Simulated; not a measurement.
# Ta2O3: one candidate structure, part 2 of 4

Where does Ta2O3 go from the start given, structure listed in a database for this formula (C2/m, No. 12)?

DFT PBE, scalar-relativistic, plane waves, PAW. The steps go on from the part before.

### 3 Full relaxation

File input.yaml:

```yaml
crystal:
  lattice:
    - [5.960737, -1.418943, 0.0]
    - [5.960737, 1.418943, 0.0]
    - [-3.06918, 0.0, 6.947964]
  atoms:
    - { symbol: Ta, position: [0.164007, 0.164007, 0.844502] }
    - { symbol: Ta, position: [0.835993, 0.835993, 0.155498] }
    - { symbol: Ta, position: [0.340318, 0.340318, 0.642808] }
    - { symbol: Ta, position: [0.659682, 0.659682, 0.357192] }
    - { symbol: O, position: [0.138285, 0.138285, 0.55541] }
    - { symbol: O, position: [0.861715, 0.861715, 0.44459] }
    - { symbol: O, position: [0.186752, 0.186752, 0.153505] }
    - { symbol: O, position: [0.813248, 0.813248, 0.846495] }
    - { symbol: O, position: [0.473453, 0.473453, 0.207822] }
    - { symbol: O, position: [0.526547, 0.526547, 0.792178] }
basis:
  ecutwfc: 420
kpoints:
  mp_grid: { grid: [14, 14, 6] }
hamiltonian:
  xc: pbe
scf:
  occupations: { method: gaussian, width: 0.01 }
output:
  forces: true
  stress: true
  eigenvalues: true
relax:
  adjacent_minimum: "off"
  f_tol: 0.01
  max_steps: 80
  cell: { stress_tol: 0.05 }
```

Launch:

```bash
$ dft run input.yaml --threads 1 --pin off --max-ram 2560MiB --backend cpu --events-out ev --progress --plain --runs-dir out
```

The log of the run:

```text
Warning: RAYON_NUM_THREADS=1 ignored (pool sized by the plan → 1); use --threads N
basis.fft_grid_basis auto: the FFT boxes are laid along the combinations [[1, -1, 0], [0, 1, 0], [0, 0, 1]] of the cell's own vectors, 2.838, 6.127 and 7.596 Å long. The dense box has 20×45×54 points. Along the cell's own vectors, as sized, it would have 45×45×54, 2.25 times as many. Of the 4 symmetry operations that the crystal satisfies within crystal.symmetry.tolerance (time reversal apart; of a slab, those that keep its plane) the dense box along the cell's own vectors carries 4, and the one as laid loses 2 of those. basis.fft_grid_basis: typed keeps the cell's own vectors: state it where this run's energies or levels are differenced outside the engine with another run's, or held beside a run that keeps those vectors.
Engine: dft, x86_64-unknown-linux-gnu
Pseudopotentials: kind: paw
Pseudopotential: Ta, paw, valence charge 13, recommended cutoff 420 eV (normal), Ta.paw
Pseudopotential: O, paw, valence charge 6, recommended cutoff 420 eV (normal), O.paw
Functional definition: PBE
  parameter kappa = 0.804
  parameter beta = 0.06672455060314922
  exchange = pbe_x(kappa = kappa, mu = beta*pi^2/3)
  correlation = pbe_c(beta = beta)
Crystal: 10 atoms, lattice volume = 117.531 Å³
Basis set: ecut = 420 eV, 2309 PW (Γ), FFT grids on a1−a2, a2, a3, exchange–correlation on 40×90×108 points (8 copies of the dense FFT grid, shifted against one another)
Bands: 54, of which v1, the nominal top of the filled ones, is band 44 counted from 1 (43 counted from 0)
Symmetry: 4 space group operations
Space group: C2/m (ITA 12), of the structure as read, at distance tolerance 4.9e-5 Å
k-points: 324 of 1176
Non-local potential: Ta, projectors of the file, l = 0: 3, l = 1: 2, l = 2: 2, l = 3: 1
Non-local potential: O, projectors of the file, l = 0: 2, l = 1: 2, l = 2: 1
PAW form: soft (Blöchl's): semilocal exchange-correlation on the pseudo side does not see the compensation charge
PAW one-centre angular grid: Ta, 590 points (default); XC on 64 Gauss nodes
PAW one-centre angular grid: O, 110 points (default); XC on 64 Gauss nodes
Initial density: superposition of atomic densities (neutral atoms: chi_scale 0, normalization atom), corrected by the library's trained network
Initial wavefunctions: pseudopotential atomic-orbital guess
Functional: x = pbe(κ = 0.804, μ = 0.2195149727645171), c = pbe(β = 0.06672455060314922)
SCF iter   1: F=—  HF=-43140.533336 eV  |F-HF|=—  |Δ(HF+E_count)|=         —  Δρ=1.18e-2  dr2=1.93e-1  ethr=1.77e-3  ⟨swp⟩=6.8  Hψ=68304  notcnv=0  defer=10
preconditioner: auto → LDOS  [metal: Δε(μ)=0.008 eV  Ē_g=11.082 eV  σ=0.010 eV  W_gap=0.40  n_scr=34 (ndim 8)  ℏωp=25.6 eV  f_vac=0.044  D(μ)=1.66/eV (n_scr^D=6)  β→1.0]
SCF iter   2: F=—  HF=-43140.555464 eV  |F-HF|=—  |Δ(HF+E_count)|=   2.21e-2  Δρ=1.47e-2  dr2=2.68e-1  ethr=2.19e-4  ⟨swp⟩=3.3  Hψ=39256  notcnv=0  defer=1726
preconditioner: auto → Resta (q_TF=auto, 2.600 Å⁻¹)  ε∞=6.5  [insulator: Δε(μ)=0.043 eV  Ē_g=10.902 eV  σ=0.010 eV  W_gap=1.00  n_scr=34 (ndim 8)  ℏωp=25.6 eV  f_vac=0.045  D(μ)=0.01/eV (n_scr^D=0)  ε∞_Penn≈6.5  β→0.5]
SCF iter   3: F=—  HF=-43140.493082 eV  |F-HF|=—  |Δ(HF+E_count)|=   6.24e-2  Δρ=2.65e-3  dr2=4.97e-3  ethr=2.19e-4  ⟨swp⟩=3.0  Hψ=25831  notcnv=0  defer=1726
SCF iter   4: F=—  HF=-43140.493566 eV  |F-HF|=—  |Δ(HF+E_count)|=   4.85e-4  Δρ=9.48e-4  dr2=6.93e-4  ethr=5.64e-6  ⟨swp⟩=2.0  Hψ=29800  notcnv=0  defer=1721
SCF iter   5: F=—  HF=-43140.493682 eV  |F-HF|=—  |Δ(HF+E_count)|=   1.15e-4  Δρ=2.86e-4  dr2=8.05e-5  ethr=7.87e-7  ⟨swp⟩=2.0  Hψ=24282  notcnv=0  defer=1721
SCF iter   6: F=—  HF=-43140.493726 eV  |F-HF|=—  |Δ(HF+E_count)|=   4.42e-5  Δρ=9.91e-5  dr2=9.56e-6  ethr=9.15e-8  ⟨swp⟩=2.0  Hψ=24425  notcnv=0  defer=1721
SCF iter   7: F=—  HF=-43140.493732 eV  |F-HF|=—  |Δ(HF+E_count)|=   6.15e-6  Δρ=3.11e-5  dr2=1.64e-6  ethr=1.09e-8  ⟨swp⟩=2.0  Hψ=23204  notcnv=0  defer=1721
SCF iter   8: F=—  HF=-43140.493733 eV  |F-HF|=—  |Δ(HF+E_count)|=   1.14e-6  Δρ=2.31e-5  dr2=6.20e-7  ethr=1.86e-9  ⟨swp⟩=2.0  Hψ=24846  notcnv=0  defer=1721
SCF iter   9: F=-43140.493733 eV  HF=-43140.493733 eV  |F-HF|=1.54e-9  |Δ(HF+E_count)|=   9.61e-8  Δρ=8.03e-6  dr2=8.32e-8  ethr=1.14e-10  ⟨swp⟩=11.5  Hψ=88405  notcnv=0
SCF 1 converged in 9 iterations: F = -43140.493733 eV  dr2 = 8.32e-8
relax step   1: F+E_penalty+E_count = -43140.49373326 eV  Δ(F+E_penalty+E_count) = +0.000e0 eV  max|allowed force component| = 7.264e-2 eV/Å  Δτ_max = 0.0000 Å  P = -1.215 GPa  Ω = 117.531 Å³  (9 SCF iters, dr2 threshold 1.00e-7 eV, accepted)
Crystal: 10 atoms, lattice volume = 116.553 Å³
Basis set: ecut = 420 eV, 2293 PW (Γ), FFT grids on a1−a2, a2, a3, exchange–correlation on 40×90×108 points (8 copies of the dense FFT grid, shifted against one another)
Initial density: handed on by an earlier stage of this run
Initial wavefunctions: those handed on with the density
iter 1 solved again at ethr=9.46e-6 eV; its pass at ethr=3.10e-3 eV (dr2=8.33e-3 eV) is discarded
SCF iter   1: F=—  HF=-43140.498724 eV  |F-HF|=—  |Δ(HF+E_count)|=         —  Δρ=1.94e-3  dr2=8.62e-3  ethr=9.46e-6  ⟨swp⟩=5.7  Hψ=85156  notcnv=0  defer=29
preconditioner: auto → Resta (q_TF=auto, 2.603 Å⁻¹)  ε∞=6.4  [insulator: Δε(μ)=0.040 eV  Ē_g=11.026 eV  σ=0.010 eV  W_gap=0.99  n_scr=34 (ndim 8)  ℏωp=25.7 eV  f_vac=0.043  D(μ)=0.02/eV (n_scr^D=0)  ε∞_Penn≈6.4]
SCF iter   2: F=—  HF=-43140.497002 eV  |F-HF|=—  |Δ(HF+E_count)|=   1.72e-3  Δρ=1.05e-3  dr2=2.27e-3  ethr=9.46e-6  ⟨swp⟩=2.4  Hψ=27075  notcnv=0  defer=7
SCF iter   3: F=—  HF=-43140.496419 eV  |F-HF|=—  |Δ(HF+E_count)|=   5.83e-4  Δρ=5.13e-4  dr2=3.57e-4  ethr=2.58e-6  ⟨swp⟩=2.1  Hψ=29004  notcnv=0  defer=3
SCF iter   4: F=—  HF=-43140.496396 eV  |F-HF|=—  |Δ(HF+E_count)|=   2.27e-5  Δρ=1.33e-4  dr2=2.85e-5  ethr=4.06e-7  ⟨swp⟩=2.0  Hψ=25385  notcnv=0  defer=1
SCF iter   5: F=—  HF=-43140.496398 eV  |F-HF|=—  |Δ(HF+E_count)|=   1.70e-6  Δρ=5.24e-5  dr2=5.23e-6  ethr=3.24e-8  ⟨swp⟩=2.0  Hψ=25821  notcnv=0  defer=1
SCF iter   6: F=-43140.496399 eV  HF=-43140.496399 eV  |F-HF|=2.32e-7  |Δ(HF+E_count)|=   8.95e-7  Δρ=2.17e-5  dr2=6.03e-7  ethr=1.14e-9  ⟨swp⟩=10.6  Hψ=91752  notcnv=0
SCF 2 converged in 6 iterations: F = -43140.496399 eV  dr2 = 6.03e-7
relax step   2: F+E_penalty+E_count = -43140.49639914 eV  Δ(F+E_penalty+E_count) = -2.666e-3 eV  max|allowed force component| = 1.797e-1 eV/Å  Δτ_max = 0.0136 Å  P = +0.857 GPa  Ω = 116.553 Å³  energy of the carried Pulay correction = +4.001e-3 eV  (6 SCF iters, dr2 threshold 1.00e-6 eV, rejected (line search))
Crystal: 10 atoms, lattice volume = 116.945 Å³
Basis set: ecut = 420 eV, 2301 PW (Γ), FFT grids on a1−a2, a2, a3, exchange–correlation on 40×90×108 points (8 copies of the dense FFT grid, shifted against one another)
iter 1 solved again at ethr=3.66e-6 eV; its pass at ethr=3.10e-3 eV (dr2=3.22e-3 eV) is discarded
SCF iter   1: F=—  HF=-43140.500438 eV  |F-HF|=—  |Δ(HF+E_count)|=         —  Δρ=1.23e-3  dr2=3.18e-3  ethr=3.66e-6  ⟨swp⟩=5.1  Hψ=80733  notcnv=0  defer=19
preconditioner: auto → Resta (q_TF=auto, 2.602 Å⁻¹)  ε∞=6.4  [insulator: Δε(μ)=0.044 eV  Ē_g=11.032 eV  σ=0.010 eV  W_gap=1.00  n_scr=34 (ndim 8)  ℏωp=25.7 eV  f_vac=0.044  D(μ)=0.01/eV (n_scr^D=0)  ε∞_Penn≈6.4]
SCF iter   2: F=—  HF=-43140.499786 eV  |F-HF|=—  |Δ(HF+E_count)|=   6.52e-4  Δρ=6.48e-4  dr2=7.68e-4  ethr=3.61e-6  ⟨swp⟩=2.5  Hψ=25556  notcnv=0  defer=3
SCF iter   3: F=—  HF=-43140.499592 eV  |F-HF|=—  |Δ(HF+E_count)|=   1.94e-4  Δρ=3.44e-4  dr2=1.47e-4  ethr=8.73e-7  ⟨swp⟩=2.0  Hψ=25831  notcnv=0
SCF iter   4: F=—  HF=-43140.499564 eV  |F-HF|=—  |Δ(HF+E_count)|=   2.74e-5  Δρ=6.48e-5  dr2=5.25e-6  ethr=1.67e-7  ⟨swp⟩=2.0  Hψ=25339  notcnv=0
SCF iter   5: F=—  HF=-43140.499606 eV  |F-HF|=—  |Δ(HF+E_count)|=   4.14e-5  Δρ=2.26e-5  dr2=7.67e-7  ethr=5.96e-9  ⟨swp⟩=2.0  Hψ=29358  notcnv=0
SCF iter   6: F=—  HF=-43140.499606 eV  |F-HF|=—  |Δ(HF+E_count)|=   4.58e-8  Δρ=1.25e-5  dr2=1.74e-7  ethr=8.71e-10  ⟨swp⟩=2.0  Hψ=26451  notcnv=0
SCF iter   7: F=—  HF=-43140.499606 eV  |F-HF|=—  |Δ(HF+E_count)|=   4.78e-8  Δρ=4.85e-6  dr2=4.25e-8  ethr=1.98e-10  ⟨swp⟩=2.0  Hψ=26388  notcnv=0
SCF iter   8: F=—  HF=-43140.499606 eV  |F-HF|=—  |Δ(HF+E_count)|=   1.05e-8  Δρ=1.50e-6  dr2=3.95e-9  ethr=4.83e-11  ⟨swp⟩=2.0  Hψ=25719  notcnv=0
SCF iter   9: F=—  HF=-43140.499606 eV  |F-HF|=—  |Δ(HF+E_count)|=   3.74e-9  Δρ=5.18e-7  dr2=3.76e-10  ethr=4.49e-12  ⟨swp⟩=2.0  Hψ=25454  notcnv=0
SCF iter  10: F=—  HF=-43140.499606 eV  |F-HF|=—  |Δ(HF+E_count)|=  6.11e-10  Δρ=3.78e-7  dr2=1.56e-10  ethr=1.00e-12  ⟨swp⟩=8.5  Hψ=78661  notcnv=0
SCF iter  11: F=-43140.499606 eV  HF=-43140.499606 eV  |F-HF|=0.00e0  |Δ(HF+E_count)|=    0.00e0  Δρ=1.53e-7  dr2=2.44e-11  ethr=1.00e-12  ⟨swp⟩=5.0  Hψ=62034  notcnv=0
the search or the solves at the SCF's close seem to have found levels that the self-consistency loop had missed (the run counts 1). By its estimate they hold under 1e-12 electrons; where the run keeps them, the occupations were computed again with them
SCF 3 converged in 11 iterations: F = -43140.499606 eV  dr2 = 2.44e-11
relax step   3: F+E_penalty+E_count = -43140.49960595 eV  Δ(F+E_penalty+E_count) = -5.873e-3 eV  max|allowed force component| = 3.133e-2 eV/Å  Δτ_max = 0.0080 Å  P = +0.045 GPa  Ω = 116.945 Å³  energy of the carried Pulay correction = +2.395e-3 eV  (11 SCF iters, accepted)
[... 9 lines left out ...]
relax step   4: F+E_penalty+E_count = -43140.49983350 eV  Δ(F+E_penalty+E_count) = -2.276e-4 eV  max|allowed force component| = 2.301e-2 eV/Å  Δτ_max = 0.0018 Å  P = +0.068 GPa  Ω = 116.942 Å³  energy of the carried Pulay correction = +2.406e-3 eV  (5 SCF iters, dr2 threshold 6.94e-8 eV, accepted)
[... 11 lines left out ...]
relax step   5: F+E_penalty+E_count = -43140.49986008 eV  Δ(F+E_penalty+E_count) = -2.657e-5 eV  max|allowed force component| = 5.389e-3 eV/Å  Δτ_max = 0.0029 Å  P = +0.019 GPa  Ω = 116.966 Å³  energy of the carried Pulay correction = +2.306e-3 eV  (6 SCF iters, dr2 threshold 3.66e-8 eV, accepted)
Initial wavefunctions: pseudopotential atomic-orbital guess (no wavefunctions were taken with the density)
iter 1 solved again at ethr=8.26e-8 eV; its pass at ethr=3.10e-3 eV (dr2=7.27e-5 eV) is discarded
SCF iter   1: F=—  HF=-43140.497588 eV  |F-HF|=—  |Δ(HF+E_count)|=         —  Δρ=4.40e-5  dr2=3.18e-7  ethr=8.26e-8  ⟨swp⟩=4.3  Hψ=127519  notcnv=0
preconditioner: auto → Resta (q_TF=auto, 2.602 Å⁻¹)  ε∞=6.4  [insulator: Δε(μ)=0.044 eV  Ē_g=11.022 eV  σ=0.010 eV  W_gap=1.00  n_scr=34 (ndim 8)  ℏωp=25.7 eV  f_vac=0.044  D(μ)=0.01/eV (n_scr^D=0)  ε∞_Penn≈6.4]
SCF iter   2: F=—  HF=-43140.497629 eV  |F-HF|=—  |Δ(HF+E_count)|=   4.17e-5  Δρ=2.21e-5  dr2=1.06e-7  ethr=3.61e-10  ⟨swp⟩=2.5  Hψ=31997  notcnv=0
SCF iter   3: F=—  HF=-43140.497630 eV  |F-HF|=—  |Δ(HF+E_count)|=   1.46e-7  Δρ=8.84e-6  dr2=1.24e-8  ethr=1.21e-10  ⟨swp⟩=2.0  Hψ=23669  notcnv=0
SCF iter   4: F=—  HF=-43140.497630 eV  |F-HF|=—  |Δ(HF+E_count)|=   2.72e-8  Δρ=5.91e-7  dr2=2.91e-10  ethr=1.41e-11  ⟨swp⟩=2.0  Hψ=26560  notcnv=0
SCF iter   5: F=—  HF=-43140.497630 eV  |F-HF|=—  |Δ(HF+E_count)|=  6.55e-11  Δρ=2.99e-7  dr2=1.08e-10  ethr=1.00e-12  ⟨swp⟩=5.5  Hψ=67204  notcnv=0
SCF iter   6: F=-43140.497630 eV  HF=-43140.497630 eV  |F-HF|=0.00e0  |Δ(HF+E_count)|=  2.18e-11  Δρ=1.03e-7  dr2=1.29e-11  ethr=1.00e-12  ⟨swp⟩=5.0  Hψ=60663  notcnv=0
SCF 6 converged in 6 iterations: F = -43140.497630 eV  dr2 = 1.29e-11
relax step   6: F+E_penalty+E_count = -43140.49762966 eV  Δ(F+E_penalty+E_count) = +2.230e-3 eV  max|allowed force component| = 5.476e-3 eV/Å  Δτ_max = 0.0000 Å  P = -0.016 GPa  Ω = 116.966 Å³  stress off target by 4.49e-2 GPa  SCF on the basis re-selected at this cell (its energy is not comparable with the rows above)  (6 SCF iters)
basis re-selected at this cell: Δ(F+E_penalty+E_count) = +2.230e-3 eV, ΔP = -0.035 GPa vs the last step (what re-selecting the basis moved, of the pressure what is left beyond the Pulay correction that the steps carried, after the strain that the cell walked since its last selection, with what the two solves' SCF thresholds leave and, on support functions, any second-order correction that the steps lacked; it is no measure of the basis error at this ecutwfc). This SCF's stress stands 4.49e-2 GPa from its target on what of the cell is left free (relax.cell.stress_tol is 5.00e-2 GPa) and its largest allowed force component is 5.48e-3 eV/Å (relax.f_tol is 1.00e-2 eV/Å): within both
SCF converged after 6 iterations
Free energy (F): -43140.497630 eV
Harris-Foulkes:  -43140.497630 eV  (|F-HF|=0.00e0)
Internal energy: -43140.497629 eV  (E = F + TS)
E sigma→0 (E₀):  -43140.497629 eV
Entropy (-TS):   -0.000000 eV (-0.000 meV/atom)
Fermi energy:    15.348158 eV
--- Per-component energies (eV) ---
  E_band       = -517.535738
  E_kinetic    = 2521.898182
  E_local      = -4815.434176  (includes V_loc(G=0)·N_el)
  E_nonlocal   = 346.793809
  E_hartree    = 1739.979947
  E_xc         = -1317.648463
  E_vxc        = -1382.848268  (∫ρ·V_xc dr)
  E_paw        = -34536.325223  (= ΣΔE_a)
  E_vpaw       = -667.920454  (= ΣTr[D̂ρ^β])
  E_aug_tail   = 0.015314  (compensation charges beyond the density's cutoff)
  E_ewald      = -7079.777019
  E_smearing   = -0.000000  (= −TS)
  E_closure    = 0.000000  (closes the sum)
  Σ components = -43140.497630   (vs F -43140.497630, Δ=0.00e0)
--- Forces (eV/Å), atoms counted from 1 ---
  atom   1  Ta    -0.00306311    -0.00000000     0.00304212
  atom   2  Ta     0.00306311     0.00000000    -0.00304212
  atom   3  Ta     0.00547603    -0.00000000    -0.00108986
  atom   4  Ta    -0.00547603     0.00000000     0.00108986
  atom   5  O     -0.00225980     0.00000000     0.00143648
  atom   6  O      0.00225980    -0.00000000    -0.00143648
  atom   7  O      0.00117996     0.00000000     0.00350349
  atom   8  O     -0.00117996    -0.00000000    -0.00350349
  atom   9  O      0.00242880     0.00000000     0.00099418
  atom  10  O     -0.00242880    -0.00000000    -0.00099418
  max |Σ_I F_I| component: 4.34e-19 eV/Å
--- Stress (GPa, compression-positive) ---
        0.018366      -0.000000      -0.020210
       -0.000000      -0.026887      -0.000000
       -0.020210      -0.000000      -0.038477
  P = ⅓ Tr σ = -0.0157 GPa (-0.157 kbar)
--- Band table (eV; the first three rows and the last of 324) ---
  k-point 0: bands = ["-53.5603", "-53.5228", "-53.4937", "-53.4389", "-20.5558", "-20.5006", "-20.4811", "-20.2645", "-20.1115", "-19.9847", "-19.7770", "-19.7202", "-19.6910", "-19.6855", "-19.5247", "-19.5015", "-5.8016", "-5.1059", "-4.6360", "-4.3490", "-3.9437", "-3.9241", "6.2259", "6.5056", "7.4909", "8.3942", "8.6734", "8.7675", "9.1916", "9.4048", "9.5946", "9.6520", "9.7881", "10.5698", "10.8101", "10.8342", "11.1040", "11.6101", "11.6503", "11.7098", "12.5631", "12.7443", "13.2878", "14.6450", "15.8679", "16.3005", "16.5541", "16.9834", "17.4907", "18.1941", "18.3542", "18.4046", "19.2226", "19.2782"]
  k-point 1: bands = ["-53.5601", "-53.5235", "-53.4931", "-53.4389", "-20.5552", "-20.4895", "-20.4792", "-20.2901", "-20.0959", "-19.9902", "-19.7747", "-19.7193", "-19.6920", "-19.6866", "-19.5242", "-19.5018", "-5.7476", "-5.1083", "-4.6777", "-4.3824", "-3.9387", "-3.9215", "6.3264", "6.6399", "7.4545", "8.3885", "8.6152", "8.6880", "9.1216", "9.4372", "9.5513", "9.6289", "9.7818", "10.5444", "10.8000", "10.8671", "11.1199", "11.4372", "11.6007", "11.6709", "12.6074", "12.8699", "13.4021", "14.6600", "15.8556", "16.3753", "16.4573", "16.9983", "17.6436", "18.2585", "18.4504", "18.5062", "19.1956", "19.2050"]
  k-point 2: bands = ["-53.5595", "-53.5250", "-53.4920", "-53.4391", "-20.5538", "-20.4790", "-20.4539", "-20.3444", "-20.0691", "-20.0033", "-19.7703", "-19.7173", "-19.6938", "-19.6890", "-19.5232", "-19.5024", "-5.5992", "-5.1812", "-4.7020", "-4.4788", "-3.9295", "-3.9169", "6.5970", "6.9601", "7.3694", "8.1778", "8.5035", "8.6128", "8.9228", "9.2833", "9.5214", "9.7489", "9.9278", "10.4980", "10.7757", "10.9452", "11.0438", "11.1604", "11.4895", "11.5856", "12.7831", "12.9221", "13.7899", "14.5682", "15.8252", "16.2855", "16.5376", "17.0224", "18.0637", "18.4007", "18.5751", "18.7525", "19.0937", "19.2012"]
  k-point 323: bands = ["-53.5591", "-53.5252", "-53.4920", "-53.4393", "-20.5488", "-20.4869", "-20.3818", "-20.3783", "-20.0812", "-20.0349", "-19.7657", "-19.7171", "-19.6938", "-19.6911", "-19.5217", "-19.5019", "-5.2819", "-5.2228", "-4.7148", "-4.6011", "-4.0394", "-4.0144", "7.2184", "7.5270", "7.5553", "7.6036", "8.0340", "8.2186", "9.1564", "9.1980", "9.5437", "9.7429", "9.7451", "10.0734", "10.6738", "10.7707", "11.1697", "11.2325", "11.2791", "11.6582", "12.9367", "13.4079", "14.1559", "14.7514", "15.7059", "16.4247", "16.7303", "17.0504", "18.1733", "18.2689", "18.4357", "18.9363", "18.9775", "19.1303"]
--- Relaxed structure (5 steps of the walk, 4 accepted, 1 SCFs on fresh bases) ---
  F+E_penalty+E_count = -43140.49762966 eV   max|allowed force component| = 5.476e-3 eV/Å   (the final SCF, on the basis selected at the relaxed cell)
  cell:  # Å, volume = 116.9663 Å³
    - [5.960465289658833, -1.4152557083739905, -0.007805870638152284]
    - [5.960465289658833, 1.4152557083739905, -0.007805870638152286]
    - [-3.078138788189721, -2.4466684533991034e-18, 6.936945184864973]
  atoms:
    - { symbol: Ta, position: [0.16403803987122617, 0.16403803987122617, 0.8440437413132535] }
    - { symbol: Ta, position: [0.8359619601287737, 0.8359619601287737, 0.15595625868674665] }
    - { symbol: Ta, position: [0.34033272660909575, 0.34033272660909575, 0.6432255542054374] }
    - { symbol: Ta, position: [0.6596672733909043, 0.6596672733909043, 0.3567744457945632] }
    - { symbol: O, position: [0.13841813326291133, 0.13841813326291133, 0.5555580260408797] }
    - { symbol: O, position: [0.8615818667370887, 0.8615818667370887, 0.4444419739591206] }
    - { symbol: O, position: [0.18559807450091814, 0.18559807450091814, 0.15290727073466986] }
    - { symbol: O, position: [0.8144019254990819, 0.8144019254990819, 0.8470927292653305] }
    - { symbol: O, position: [0.473287290483661, 0.473287290483661, 0.20887277136433552] }
    - { symbol: O, position: [0.5267127095163389, 0.5267127095163389, 0.7911272286356649] }
```

It took 18 min on 1 thread of Intel Xeon Platinum 8259CL at 2.50GHz (Skylake/Cascade Lake), shared host; peak memory 1.5 GiB.

The steps of the relaxation:

| step | energy from step 1 (eV/cell) | largest force component (eV/Å) | pressure (GPa) | volume (Å³) |
| --- | --- | --- | --- | --- |
| 1 | 0.0000 | 0.0726 | -1.22 | 117.53 |
| 2 | -0.0027 | 0.1797 | 0.86 | 116.55 |
| 3 | -0.0059 | 0.0313 | 0.05 | 116.94 |
| 4 | -0.0061 | 0.0230 | 0.07 | 116.94 |
| 5 | -0.0061 | 0.0054 | 0.02 | 116.97 |
| 6 | -0.0039 | 0.0055 | -0.02 | 116.97 |

Step 1 is the start. Step 6 repeats the geometry before it on a plane-wave basis chosen anew for that cell, so its energy need not be comparable with the rows above. Step 2 was tried and not accepted. The walk judges its steps with a correction for the finite basis (Pulay term) that this column leaves out, so accepted steps can climb here and lower ones be refused.

Lengths and angles in the start's conventional setting:

|  | before | after | change |
| --- | --- | --- | --- |
| a (Å) | 11.921 | 11.921 | 0.0 % |
| b (Å) | 2.838 | 2.831 | -0.3 % |
| c (Å) | 7.596 | 7.589 | -0.1 % |
| β (°) | 113.83 | 114.00 | +0.1 % |
| volume (Å³/atom) | 11.75 | 11.70 | -0.5 % |
| shortest distance (Å) | 2.045 | 2.041 | -0.2 % |
| space group (0.01 Å) | C2/m | C2/m | same |

The run keeps the 4 symmetry operations of the start, so it could not have lowered the symmetry.

(Continued in part 3 of 4.)
